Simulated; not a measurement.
# Mo2Ru: one candidate of a structure search, part 2 of 4

The task: take a trial cell of Mo2Ru to zero force and stress.

DFT PBE, scalar-relativistic, plane waves, PAW. The steps go on from the part before.

### 3 Coarse relaxation

Changes to input.yaml since step 2:

```diff
@@ -25 +25,6 @@
   eigenvalues: true
+relax:
+  adjacent_minimum: "off"
+  f_tol: 0.04
+  max_steps: 70
+  cell: { stress_tol: 0.4 }
```

On the command line:

```sh
dft run input.yaml --threads 1 --pin off --max-ram 2560MiB --backend cpu --events-out ev --progress --plain --runs-dir out
```

The log of the run:

```text
Warning: RAYON_NUM_THREADS=1 ignored (pool sized by the plan → 1); use --threads N
Engine: dft, aarch64-unknown-linux-gnu
Pseudopotentials: kind: paw
Pseudopotential: Mo, paw, valence charge 14, recommended cutoff 420 eV (normal), Mo.paw
Pseudopotential: Ru, paw, valence charge 16, recommended cutoff 420 eV (normal), Ru.paw
Functional definition: PBE
  parameter kappa = 0.804
  parameter beta = 0.06672455060314922
  exchange = pbe_x(kappa = kappa, mu = beta*pi^2/3)
  correlation = pbe_c(beta = beta)
Crystal: 6 atoms, lattice volume = 98.702 Å³
Basis set: ecut = 420 eV, 1905 PW (Γ), exchange–correlation on 40×40×180 points (8 copies of the dense FFT grid, shifted against one another)
Bands: 53, of which v1, the nominal top of the filled ones, is band 44 counted from 1 (43 counted from 0)
Symmetry: 12 space group operations
Space group: P-6m2 (ITA 187), of the structure as read, at distance tolerance 4.6e-5 Å
k-points: 14 of 72 (time reversal used)
Non-local potential: Mo, projectors of the file, l = 0: 3, l = 1: 2, l = 2: 2, l = 3: 1
Non-local potential: Ru, projectors of the file, l = 0: 3, l = 1: 2, l = 2: 2, l = 3: 1
PAW form: soft (Blöchl's): semilocal exchange-correlation on the pseudo side does not see the compensation charge
PAW one-centre angular grid: Mo, 590 points (default); XC on 64 Gauss nodes
PAW one-centre angular grid: Ru, 590 points (default); XC on 64 Gauss nodes
Initial density: superposition of atomic densities (neutral atoms: chi_scale 0, normalization atom), corrected by the library's trained network
Initial wavefunctions: pseudopotential atomic-orbital guess
Functional: x = pbe(κ = 0.804, μ = 0.2195149727645171), c = pbe(β = 0.06672455060314922)
SCF iter   1: F=—  HF=-31579.487669 eV  |F-HF|=—  |Δ(HF+E_count)|=         —  Δρ=1.00e-2  dr2=1.04e-1  ethr=1.77e-3  ⟨swp⟩=4.4  Hψ=2245  notcnv=0
preconditioner: auto → Kerker (q_TF=auto, 2.677 Å⁻¹)  [metal: Δε(μ)=0.042 eV  Ē_g=3.788 eV  σ=0.100 eV  W_gap=0.23  n_scr=40 (ndim 8)  ℏωp=23.6 eV  f_vac=0.000  D(μ)=8.97/eV (n_scr^D=94)]
SCF iter   2: F=—  HF=-31579.480183 eV  |F-HF|=—  |Δ(HF+E_count)|=   7.49e-3  Δρ=5.23e-3  dr2=2.45e-2  ethr=1.19e-4  ⟨swp⟩=1.0  Hψ=854  notcnv=0
SCF iter   3: F=—  HF=-31579.477565 eV  |F-HF|=—  |Δ(HF+E_count)|=   2.62e-3  Δρ=9.79e-4  dr2=6.59e-4  ethr=2.78e-5  ⟨swp⟩=2.0  Hψ=967  notcnv=0
SCF iter   4: F=—  HF=-31579.477522 eV  |F-HF|=—  |Δ(HF+E_count)|=   4.25e-5  Δρ=1.61e-4  dr2=2.12e-5  ethr=7.49e-7  ⟨swp⟩=2.3  Hψ=1191  notcnv=0
SCF iter   5: F=—  HF=-31579.477579 eV  |F-HF|=—  |Δ(HF+E_count)|=   5.65e-5  Δρ=4.69e-5  dr2=2.06e-6  ethr=2.41e-8  ⟨swp⟩=2.1  Hψ=1151  notcnv=0
SCF iter   6: F=—  HF=-31579.477579 eV  |F-HF|=—  |Δ(HF+E_count)|=   8.55e-8  Δρ=1.11e-5  dr2=1.05e-7  ethr=2.34e-9  ⟨swp⟩=2.2  Hψ=1262  notcnv=0
SCF iter   7: F=-31579.477579 eV  HF=-31579.477579 eV  |F-HF|=1.40e-9  |Δ(HF+E_count)|=   1.40e-9  Δρ=2.47e-6  dr2=4.90e-9  ethr=1.14e-10  ⟨swp⟩=6.5  Hψ=2301  notcnv=0
SCF 1 converged in 7 iterations: F = -31579.477579 eV  dr2 = 4.90e-9
relax step   1: F+E_penalty+E_count = -31579.47757884 eV  Δ(F+E_penalty+E_count) = +0.000e0 eV  max|allowed force component| = 6.209e-1 eV/Å  Δτ_max = 0.0000 Å  P = -16.729 GPa  Ω = 98.702 Å³  (7 SCF iters, dr2 threshold 1.00e-7 eV, accepted)
Crystal: 6 atoms, lattice volume = 86.713 Å³
Basis set: ecut = 420 eV, 1711 PW (Γ), exchange–correlation on 40×40×180 points (8 copies of the dense FFT grid, shifted against one another)
Initial density: handed on by an earlier stage of this run
Initial wavefunctions: those handed on with the density
iter 1 solved again at ethr=2.40e-3 eV; its pass at ethr=3.10e-3 eV (dr2=2.11e0 eV) is discarded
SCF iter   1: F=—  HF=-31579.870566 eV  |F-HF|=—  |Δ(HF+E_count)|=         —  Δρ=2.07e-2  dr2=2.11e0  ethr=2.40e-3  ⟨swp⟩=1.0  Hψ=3843  notcnv=0
preconditioner: auto → Kerker (q_TF=auto, 2.735 Å⁻¹)  [metal: Δε(μ)=0.034 eV  Ē_g=4.486 eV  σ=0.100 eV  W_gap=0.19  n_scr=28 (ndim 8)  ℏωp=25.2 eV  f_vac=0.000  D(μ)=9.08/eV (n_scr^D=106)]
SCF iter   2: F=—  HF=-31579.822924 eV  |F-HF|=—  |Δ(HF+E_count)|=   4.76e-2  Δρ=9.31e-3  dr2=4.68e-1  ethr=2.40e-3  ⟨swp⟩=1.0  Hψ=742  notcnv=0
SCF iter   3: F=—  HF=-31579.812166 eV  |F-HF|=—  |Δ(HF+E_count)|=   1.08e-2  Δρ=1.63e-3  dr2=1.81e-3  ethr=5.32e-4  ⟨swp⟩=1.0  Hψ=742  notcnv=0
SCF iter   4: F=—  HF=-31579.812102 eV  |F-HF|=—  |Δ(HF+E_count)|=   6.37e-5  Δρ=3.42e-4  dr2=3.31e-4  ethr=2.06e-6  ⟨swp⟩=2.0  Hψ=993  notcnv=0
SCF iter   5: F=—  HF=-31579.812133 eV  |F-HF|=—  |Δ(HF+E_count)|=   3.15e-5  Δρ=8.37e-5  dr2=1.07e-5  ethr=3.76e-7  ⟨swp⟩=1.1  Hψ=743  notcnv=0
SCF iter   6: F=—  HF=-31579.812133 eV  |F-HF|=—  |Δ(HF+E_count)|=   5.87e-7  Δρ=2.23e-5  dr2=6.76e-7  ethr=6.82e-10  ⟨swp⟩=9.8  Hψ=3154  notcnv=0
SCF iter   7: F=-31579.812133 eV  HF=-31579.812133 eV  |F-HF|=5.95e-9  |Δ(HF+E_count)|=   4.87e-8  Δρ=4.24e-6  dr2=1.16e-8  ethr=6.82e-10  ⟨swp⟩=3.1  Hψ=2052  notcnv=0
SCF 2 converged in 7 iterations: F = -31579.812133 eV  dr2 = 1.16e-8
relax step   2: F+E_penalty+E_count = -31579.81213267 eV  Δ(F+E_penalty+E_count) = -3.346e-1 eV  max|allowed force component| = 3.660e-1 eV/Å  Δτ_max = 0.0562 Å  P = +14.763 GPa  Ω = 86.713 Å³  energy of the carried Pulay correction = +3.385e-3 eV  (7 SCF iters, dr2 threshold 6.00e-7 eV, accepted)
Crystal: 6 atoms, lattice volume = 91.237 Å³
Basis set: ecut = 420 eV, 1809 PW (Γ), exchange–correlation on 40×40×180 points (8 copies of the dense FFT grid, shifted against one another)
SCF iter   1: F=—  HF=-31580.108549 eV  |F-HF|=—  |Δ(HF+E_count)|=         —  Δρ=1.63e-2  dr2=3.23e0  ethr=3.10e-3  ⟨swp⟩=7.9  Hψ=2279  notcnv=0
preconditioner: auto → Kerker (q_TF=auto, 2.712 Å⁻¹)  [metal: Δε(μ)=0.058 eV  Ē_g=4.223 eV  σ=0.100 eV  W_gap=0.32  n_scr=28 (ndim 8)  ℏωp=24.6 eV  f_vac=0.000  D(μ)=9.44/eV (n_scr^D=108)]
SCF iter   2: F=—  HF=-31580.074127 eV  |F-HF|=—  |Δ(HF+E_count)|=   3.44e-2  Δρ=7.32e-3  dr2=7.45e-1  ethr=3.10e-3  ⟨swp⟩=1.0  Hψ=854  notcnv=0
SCF iter   3: F=—  HF=-31580.063487 eV  |F-HF|=—  |Δ(HF+E_count)|=   1.06e-2  Δρ=1.15e-3  dr2=3.51e-3  ethr=8.47e-4  ⟨swp⟩=1.0  Hψ=712  notcnv=0  defer=1
SCF iter   4: F=—  HF=-31580.063320 eV  |F-HF|=—  |Δ(HF+E_count)|=   1.67e-4  Δρ=3.06e-4  dr2=5.78e-4  ethr=3.99e-6  ⟨swp⟩=2.1  Hψ=998  notcnv=0  defer=1
SCF iter   5: F=—  HF=-31580.063324 eV  |F-HF|=—  |Δ(HF+E_count)|=   3.72e-6  Δρ=8.93e-5  dr2=1.87e-5  ethr=6.57e-7  ⟨swp⟩=1.1  Hψ=723  notcnv=0  defer=2
SCF iter   6: F=—  HF=-31580.063323 eV  |F-HF|=—  |Δ(HF+E_count)|=   7.27e-7  Δρ=2.02e-5  dr2=6.28e-7  ethr=6.82e-10  ⟨swp⟩=10.6  Hψ=3233  notcnv=0
SCF iter   7: F=-31580.063323 eV  HF=-31580.063323 eV  |F-HF|=4.08e-9  |Δ(HF+E_count)|=   3.41e-8  Δρ=3.12e-6  dr2=9.28e-9  ethr=6.82e-10  ⟨swp⟩=3.0  Hψ=2023  notcnv=0
SCF 3 converged in 7 iterations: F = -31580.063323 eV  dr2 = 9.28e-9
relax step   3: F+E_penalty+E_count = -31580.06332274 eV  Δ(F+E_penalty+E_count) = -2.512e-1 eV  max|allowed force component| = 6.000e-1 eV/Å  Δτ_max = 0.0151 Å  P = -0.001 GPa  Ω = 91.237 Å³  energy of the carried Pulay correction = +2.057e-3 eV  (7 SCF iters, dr2 threshold 6.00e-7 eV, accepted)
Crystal: 6 atoms, lattice volume = 92.160 Å³
Basis set: ecut = 420 eV, 1833 PW (Γ), exchange–correlation on 40×40×180 points (8 copies of the dense FFT grid, shifted against one another)
SCF iter   1: F=—  HF=-31580.306783 eV  |F-HF|=—  |Δ(HF+E_count)|=         —  Δρ=1.54e-2  dr2=2.75e0  ethr=3.10e-3  ⟨swp⟩=7.7  Hψ=2626  notcnv=0
preconditioner: auto → Kerker (q_TF=auto, 2.707 Å⁻¹)  [metal: Δε(μ)=0.027 eV  Ē_g=4.195 eV  σ=0.100 eV  W_gap=0.15  n_scr=28 (ndim 8)  ℏωp=24.5 eV  f_vac=0.000  D(μ)=6.09/eV (n_scr^D=68)]
SCF iter   2: F=—  HF=-31580.265950 eV  |F-HF|=—  |Δ(HF+E_count)|=   4.08e-2  Δρ=8.17e-3  dr2=7.36e-1  ethr=3.10e-3  ⟨swp⟩=1.0  Hψ=854  notcnv=0  defer=2
SCF iter   3: F=—  HF=-31580.249502 eV  |F-HF|=—  |Δ(HF+E_count)|=   1.64e-2  Δρ=1.18e-3  dr2=3.26e-3  ethr=8.36e-4  ⟨swp⟩=1.0  Hψ=717  notcnv=0  defer=7
SCF iter   4: F=—  HF=-31580.249444 eV  |F-HF|=—  |Δ(HF+E_count)|=   5.81e-5  Δρ=2.27e-4  dr2=2.10e-4  ethr=3.70e-6  ⟨swp⟩=1.4  Hψ=753  notcnv=0  defer=7
SCF iter   5: F=—  HF=-31580.249563 eV  |F-HF|=—  |Δ(HF+E_count)|=   1.19e-4  Δρ=6.92e-5  dr2=3.54e-6  ethr=2.39e-7  ⟨swp⟩=1.6  Hψ=821  notcnv=0  defer=7
SCF iter   6: F=-31580.249562 eV  HF=-31580.249562 eV  |F-HF|=4.49e-7  |Δ(HF+E_count)|=   2.43e-7  Δρ=1.68e-5  dr2=5.33e-7  ethr=6.82e-10  ⟨swp⟩=16.1  Hψ=3335  notcnv=0
SCF 4 converged in 6 iterations: F = -31580.249562 eV  dr2 = 5.33e-7
relax step   4: F+E_penalty+E_count = -31580.24956188 eV  Δ(F+E_penalty+E_count) = -1.862e-1 eV  max|allowed force component| = 2.053e-1 eV/Å  Δτ_max = 0.0629 Å  P = -2.538 GPa  Ω = 92.160 Å³  energy of the carried Pulay correction = +1.794e-3 eV  (6 SCF iters, dr2 threshold 6.00e-7 eV, accepted)
Crystal: 6 atoms, lattice volume = 91.511 Å³
Basis set: ecut = 420 eV, 1793 PW (Γ), exchange–correlation on 40×40×180 points (8 copies of the dense FFT grid, shifted against one another)
iter 1 solved again at ethr=2.90e-4 eV; its pass at ethr=3.10e-3 eV (dr2=2.55e-1 eV) is discarded
SCF iter   1: F=—  HF=-31580.289728 eV  |F-HF|=—  |Δ(HF+E_count)|=         —  Δρ=7.22e-3  dr2=2.55e-1  ethr=2.90e-4  ⟨swp⟩=1.0  Hψ=3231  notcnv=0
preconditioner: auto → Kerker (q_TF=auto, 2.711 Å⁻¹)  [metal: Δε(μ)=0.039 eV  Ē_g=4.243 eV  σ=0.100 eV  W_gap=0.21  n_scr=30 (ndim 8)  ℏωp=24.5 eV  f_vac=0.000  D(μ)=5.09/eV (n_scr^D=56)]
SCF iter   2: F=—  HF=-31580.282087 eV  |F-HF|=—  |Δ(HF+E_count)|=   7.64e-3  Δρ=4.19e-3  dr2=8.45e-2  ethr=2.90e-4  ⟨swp⟩=1.0  Hψ=742  notcnv=0
SCF iter   3: F=—  HF=-31580.278033 eV  |F-HF|=—  |Δ(HF+E_count)|=   4.05e-3  Δρ=5.72e-4  dr2=9.09e-4  ethr=9.60e-5  ⟨swp⟩=1.1  Hψ=743  notcnv=0
SCF iter   4: F=—  HF=-31580.278023 eV  |F-HF|=—  |Δ(HF+E_count)|=   9.97e-6  Δρ=1.16e-4  dr2=1.56e-5  ethr=1.03e-6  ⟨swp⟩=1.6  Hψ=806  notcnv=0
SCF iter   5: F=—  HF=-31580.278197 eV  |F-HF|=—  |Δ(HF+E_count)|=   1.73e-4  Δρ=2.73e-5  dr2=1.38e-6  ethr=1.77e-8  ⟨swp⟩=2.1  Hψ=1296  notcnv=0
SCF iter   6: F=-31580.278197 eV  HF=-31580.278197 eV  |F-HF|=1.71e-8  |Δ(HF+E_count)|=   1.22e-7  Δρ=6.63e-6  dr2=3.23e-8  ethr=6.82e-10  ⟨swp⟩=7.8  Hψ=2958  notcnv=0
SCF 5 converged in 6 iterations: F = -31580.278197 eV  dr2 = 3.23e-8
relax step   5: F+E_penalty+E_count = -31580.27819658 eV  Δ(F+E_penalty+E_count) = -2.863e-2 eV  max|allowed force component| = 1.773e-1 eV/Å  Δτ_max = 0.0380 Å  P = -0.399 GPa  Ω = 91.511 Å³  energy of the carried Pulay correction = +1.979e-3 eV  (6 SCF iters, dr2 threshold 6.00e-7 eV, accepted)
Crystal: 6 atoms, lattice volume = 91.296 Å³
Basis set: ecut = 420 eV, 1781 PW (Γ), exchange–correlation on 40×40×180 points (8 copies of the dense FFT grid, shifted against one another)
iter 1 solved again at ethr=9.18e-5 eV; its pass at ethr=3.10e-3 eV (dr2=8.08e-2 eV) is discarded
SCF iter   1: F=—  HF=-31580.287827 eV  |F-HF|=—  |Δ(HF+E_count)|=         —  Δρ=3.24e-3  dr2=8.21e-2  ethr=9.18e-5  ⟨swp⟩=1.0  Hψ=2979  notcnv=0
preconditioner: auto → Kerker (q_TF=auto, 2.712 Å⁻¹)  [metal: Δε(μ)=0.040 eV  Ē_g=4.237 eV  σ=0.100 eV  W_gap=0.22  n_scr=28 (ndim 8)  ℏωp=24.6 eV  f_vac=0.000  D(μ)=5.65/eV (n_scr^D=68)]
SCF iter   2: F=—  HF=-31580.286209 eV  |F-HF|=—  |Δ(HF+E_count)|=   1.62e-3  Δρ=1.80e-3  dr2=2.62e-2  ethr=9.18e-5  ⟨swp⟩=1.0  Hψ=742  notcnv=0
SCF iter   3: F=—  HF=-31580.285428 eV  |F-HF|=—  |Δ(HF+E_count)|=   7.81e-4  Δρ=2.60e-4  dr2=2.64e-4  ethr=2.97e-5  ⟨swp⟩=1.1  Hψ=743  notcnv=0
SCF iter   4: F=—  HF=-31580.285569 eV  |F-HF|=—  |Δ(HF+E_count)|=   1.41e-4  Δρ=5.90e-5  dr2=7.14e-6  ethr=3.00e-7  ⟨swp⟩=1.2  Hψ=787  notcnv=0
iter 5 did not close the SCF: its close was put off for the readings that it lacked (scf_convergence_deferred on its scf_iter line)
SCF iter   5: F=-31580.285568 eV  HF=-31580.285569 eV  |F-HF|=2.92e-7  |Δ(HF+E_count)|=   4.59e-7  Δρ=2.04e-5  dr2=4.12e-7  ethr=8.11e-9  ⟨swp⟩=2.0  Hψ=1026  notcnv=0
SCF iter   6: F=-31580.285568 eV  HF=-31580.285569 eV  |F-HF|=8.71e-8  |Δ(HF+E_count)|=   8.57e-8  Δρ=7.00e-6  dr2=9.89e-8  ethr=4.68e-10  ⟨swp⟩=4.3  Hψ=2864  notcnv=0
SCF 6 converged in 6 iterations: F = -31580.285568 eV  dr2 = 9.89e-8
relax step   6: F+E_penalty+E_count = -31580.28556843 eV  Δ(F+E_penalty+E_count) = -7.372e-3 eV  max|allowed force component| = 2.533e-2 eV/Å  Δτ_max = 0.0200 Å  P = +0.014 GPa  Ω = 91.296 Å³  energy of the carried Pulay correction = +2.040e-3 eV  (6 SCF iters, dr2 threshold 6.00e-7 eV, accepted)
Basis set: ecut = 420 eV, 1781 PW (Γ), exchange–correlation on 40×40×192 points (8 copies of the dense FFT grid, shifted against one another)
Initial wavefunctions: pseudopotential atomic-orbital guess (no wavefunctions were taken with the density)
iter 1 solved again at ethr=9.19e-8 eV; its pass at ethr=3.10e-3 eV (dr2=8.09e-5 eV) is discarded
SCF iter   1: F=—  HF=-31580.282953 eV  |F-HF|=—  |Δ(HF+E_count)|=         —  Δρ=2.85e-4  dr2=9.75e-6  ethr=9.19e-8  ⟨swp⟩=3.0  Hψ=4372  notcnv=0
preconditioner: auto → Kerker (q_TF=auto, 2.712 Å⁻¹)  [metal: Δε(μ)=0.053 eV  Ē_g=4.239 eV  σ=0.100 eV  W_gap=0.29  n_scr=28 (ndim 8)  ℏωp=24.6 eV  f_vac=0.000  D(μ)=5.57/eV (n_scr^D=68)]
SCF iter   2: F=—  HF=-31580.282980 eV  |F-HF|=—  |Δ(HF+E_count)|=   2.69e-5  Δρ=1.46e-4  dr2=2.46e-6  ethr=1.11e-8  ⟨swp⟩=1.0  Hψ=742  notcnv=0
SCF iter   3: F=—  HF=-31580.282988 eV  |F-HF|=—  |Δ(HF+E_count)|=   7.66e-6  Δρ=1.08e-5  dr2=2.56e-8  ethr=2.79e-9  ⟨swp⟩=2.0  Hψ=1341  notcnv=0
iter 4 did not close the SCF: its close was put off for the readings that it lacked (scf_convergence_deferred on its scf_iter line)
SCF iter   4: F=-31580.282988 eV  HF=-31580.282988 eV  |F-HF|=6.55e-11  |Δ(HF+E_count)|=   2.19e-8  Δρ=1.38e-6  dr2=7.81e-10  ethr=2.91e-11  ⟨swp⟩=2.0  Hψ=1010  notcnv=0
iter 5 did not close the SCF: its close was put off for the readings that it lacked (scf_convergence_deferred on its scf_iter line)
SCF iter   5: F=-31580.282988 eV  HF=-31580.282988 eV  |F-HF|=7.28e-12  |Δ(HF+E_count)|=  2.26e-10  Δρ=2.39e-7  dr2=3.09e-11  ethr=1.00e-12  ⟨swp⟩=2.6  Hψ=1310  notcnv=0
SCF iter   6: F=-31580.282988 eV  HF=-31580.282988 eV  |F-HF|=0.00e0  |Δ(HF+E_count)|=    0.00e0  Δρ=3.75e-8  dr2=1.44e-12  ethr=1.00e-12  ⟨swp⟩=1.5  Hψ=1555  notcnv=0
SCF 7 converged in 6 iterations: F = -31580.282988 eV  dr2 = 1.44e-12
relax step   7: F+E_penalty+E_count = -31580.28298772 eV  Δ(F+E_penalty+E_count) = +2.581e-3 eV  max|allowed force component| = 2.548e-2 eV/Å  Δτ_max = 0.0000 Å  P = +0.028 GPa  Ω = 91.296 Å³  stress off target by 1.52e-1 GPa  SCF on the basis re-selected at this cell (its energy is not comparable with the rows above)  (6 SCF iters)
basis re-selected at this cell: Δ(F+E_penalty+E_count) = +2.581e-3 eV, ΔP = +0.014 GPa vs the last step (what re-selecting the basis moved, of the pressure what is left beyond the Pulay correction that the steps carried, after the strain that the cell walked since its last selection, with what the two solves' SCF thresholds leave and, on support functions, any second-order correction that the steps lacked; it is no measure of the basis error at this ecutwfc). The dense FFT grid was sized anew with the basis: this SCF ran on 20×20×96 points, the steps before it on 20×20×90, so part of this shift can come from that change (see relax.cell in the input reference). This SCF's stress stands 1.52e-1 GPa from its target on what of the cell is left free (relax.cell.stress_tol is 4.00e-1 GPa) and its largest allowed force component is 2.55e-2 eV/Å (relax.f_tol is 4.00e-2 eV/Å): within both
SCF converged after 6 iterations
Free energy (F): -31580.282988 eV
Harris-Foulkes:  -31580.282988 eV  (|F-HF|=0.00e0)
Internal energy: -31580.255120 eV  (E = F + TS)
E sigma→0 (E₀):  -31580.269054 eV
Entropy (-TS):   -0.027867 eV (-4.645 meV/atom)
Fermi energy:    21.136589 eV
--- Per-component energies (eV) ---
  E_band       = -369.772633
  E_kinetic    = 2792.874785
  E_local      = -6286.115743  (includes V_loc(G=0)·N_el)
  E_nonlocal   = 1258.472411
  E_hartree    = 2139.398954
  E_xc         = -1114.648994
  E_vxc        = -1393.957456  (∫ρ·V_xc dr)
  E_paw        = -19726.938453  (= ΣΔE_a)
  E_vpaw       = -1019.844364  (= ΣTr[D̂ρ^β])
  E_aug_tail   = -0.000180  (compensation charges beyond the density's cutoff)
  E_ewald      = -10643.297899
  E_smearing   = -0.027867  (= −TS)
  E_closure    = 0.000000  (closes the sum)
  Σ components = -31580.282988   (vs F -31580.282988, Δ=0.00e0)
--- Forces (eV/Å), atoms counted from 1 ---
  atom   1  Mo    -0.00000000    -0.00000000    -0.00000000
  atom   2  Mo     0.00000000     0.00000000     0.00000000
  atom   3  Mo    -0.00000000     0.00000000    -0.02090527
  atom   4  Mo     0.00000000     0.00000000     0.02090527
  atom   5  Ru     0.00000000     0.00000000    -0.02547597
  atom   6  Ru     0.00000000     0.00000000     0.02547597
  max |Σ_I F_I| component: 2.89e-17 eV/Å
--- Stress (GPa, compression-positive) ---
        0.117046      -0.000000      -0.000000
       -0.000000       0.117046      -0.000000
       -0.000000      -0.000000      -0.151576
  P = ⅓ Tr σ = 0.0275 GPa (0.275 kbar)
--- Band table (eV; the first three rows and the last of 14) ---
  k-point 0: bands = ["-51.4926", "-51.4924", "-39.7867", "-39.7506", "-39.7438", "-39.6840", "-21.4606", "-21.4431", "-21.1760", "-21.1760", "-21.1757", "-21.1757", "-14.1682", "-13.8598", "-13.8215", "-13.4682", "-13.1507", "-13.1507", "-13.1310", "-13.1310", "-13.1207", "-13.1207", "-13.0736", "-13.0736", "13.9682", "14.8821", "15.1130", "15.8661", "15.9928", "16.3326", "19.0237", "19.0237", "19.0335", "19.0528", "19.1066", "19.1066", "19.4312", "19.8484", "19.8484", "19.8937", "20.1257", "20.1257", "20.3494", "20.4754", "20.4754", "20.7624", "20.7624", "21.1844", "21.1844", "21.8978", "21.8978", "22.2647", "23.0809"]
  k-point 1: bands = ["-51.4926", "-51.4924", "-39.7867", "-39.7508", "-39.7436", "-39.6841", "-21.4606", "-21.4431", "-21.1760", "-21.1760", "-21.1757", "-21.1757", "-14.1671", "-13.8728", "-13.8087", "-13.4690", "-13.1507", "-13.1507", "-13.1310", "-13.1310", "-13.1207", "-13.1207", "-13.0736", "-13.0736", "14.1391", "14.3755", "15.6671", "15.8730", "15.8857", "16.2464", "18.9280", "19.0255", "19.0255", "19.1059", "19.1059", "19.2751", "19.3305", "19.3812", "19.8507", "19.8507", "20.0954", "20.0954", "20.5660", "20.5660", "20.6676", "20.6676", "21.2777", "21.2777", "21.2896", "21.7553", "21.7957", "21.7957", "23.1751"]
  k-point 2: bands = ["-51.4713", "-51.4712", "-39.7309", "-39.7005", "-39.6935", "-39.6399", "-21.4335", "-21.4210", "-21.3362", "-21.3351", "-21.2137", "-21.2134", "-14.0859", "-13.8145", "-13.7953", "-13.5202", "-13.4735", "-13.4482", "-13.3934", "-13.3824", "-13.2335", "-13.2058", "-13.1955", "-13.1397", "14.9179", "15.6876", "15.9315", "16.5888", "16.8206", "17.2329", "18.2109", "18.3805", "18.5852", "18.8023", "18.9664", "18.9900", "19.4704", "19.5242", "19.7029", "19.8048", "19.9031", "20.2036", "20.2391", "20.2542", "20.3619", "20.6548", "21.1222", "21.3743", "21.4382", "21.6536", "22.1518", "22.1616", "22.7067"]
  k-point 13: bands = ["-51.3964", "-51.3964", "-39.5211", "-39.5140", "-39.5140", "-39.4997", "-21.6206", "-21.6155", "-21.6108", "-21.6097", "-21.3431", "-21.3381", "-14.0805", "-14.0802", "-14.0438", "-14.0153", "-14.0138", "-14.0024", "-14.0016", "-13.9010", "-13.6526", "-13.6045", "-13.5332", "-13.5298", "16.6903", "17.0543", "17.3997", "17.4289", "17.7267", "17.7602", "17.8642", "17.8683", "18.1385", "18.2927", "18.4152", "18.7920", "18.8982", "19.3005", "19.6710", "19.6812", "19.6835", "19.8505", "20.9257", "20.9639", "21.2099", "21.2582", "22.8893", "22.9445", "23.0305", "23.0978", "23.7028", "23.7467", "24.0163"]
--- Relaxed structure (6 steps of the walk, 6 accepted, 1 SCFs on fresh bases) ---
  F+E_penalty+E_count = -31580.28298772 eV   max|allowed force component| = 2.548e-2 eV/Å   (the final SCF, on the basis selected at the relaxed cell)
  cell:  # Å, volume = 91.2965 Å³
    - [2.7550833789084277, 2.723326677884177e-9, 9.345560127253405e-19]
    - [-1.377541691812684, 2.3859721943173033, -4.672780071626937e-19]
    - [4.2762843305282344e-18, -1.672996850066984e-32, 13.888454715060286]
  atoms:
    - { symbol: Mo, position: [0.3333333333333334, 0.6666666666666667, 0.5] }
    - { symbol: Mo, position: [0.6666666666666667, 0.33333333333333337, 3.4617314803130364e-19] }
    - { symbol: Mo, position: [0.6666666666666667, 0.33333333333333337, 0.32216301639845785] }
    - { symbol: Mo, position: [0.6666666666666667, 0.33333333333333337, 0.6778369836015419] }
    - { symbol: Ru, position: [0.3333333333333334, 0.6666666666666667, 0.838027108183994] }
    - { symbol: Ru, position: [0.3333333333333334, 0.6666666666666667, 0.16197289181600608] }
```

Wall time 48 s (1 thread of Arm Neoverse V1, shared host); peak memory 0.35 GiB.

Relaxation path:

```
step  energy from step 1 (eV/cell)  largest force component (eV/Å)  pressure (GPa)  volume (Å³)
   1                        0.0000                          0.6209          -16.73        98.70
   2                       -0.3346                          0.3660           14.76        86.71
   3                       -0.5857                          0.6000            0.00        91.24
   4                       -0.7720                          0.2053           -2.54        92.16
   5                       -0.8006                          0.1773           -0.40        91.51
   6                       -0.8080                          0.0253            0.01        91.30
   7                       -0.8054                          0.0255            0.03        91.30
```

Step 1 is the start. Step 7 repeats the geometry before it on a plane-wave basis chosen anew for that cell, so its energy need not be comparable with the rows above.

|  | before | after | change |
| --- | --- | --- | --- |
| a (Å) | 2.920 | 2.755 | -5.7 % |
| b (Å) | 2.920 | 2.755 | -5.7 % |
| c (Å) | 13.363 | 13.888 | +3.9 % |
| volume (Å³/atom) | 16.45 | 15.22 | -7.5 % |
| shortest distance (Å) | 2.793 | 2.735 | -2.1 % |
| space group (0.01 Å) | P-6m2 | P-6m2 | same |

Forces and stress were held to the start's 12 operations: a distortion of lower symmetry was not tested.

(Part 2 of 4 ends here.)
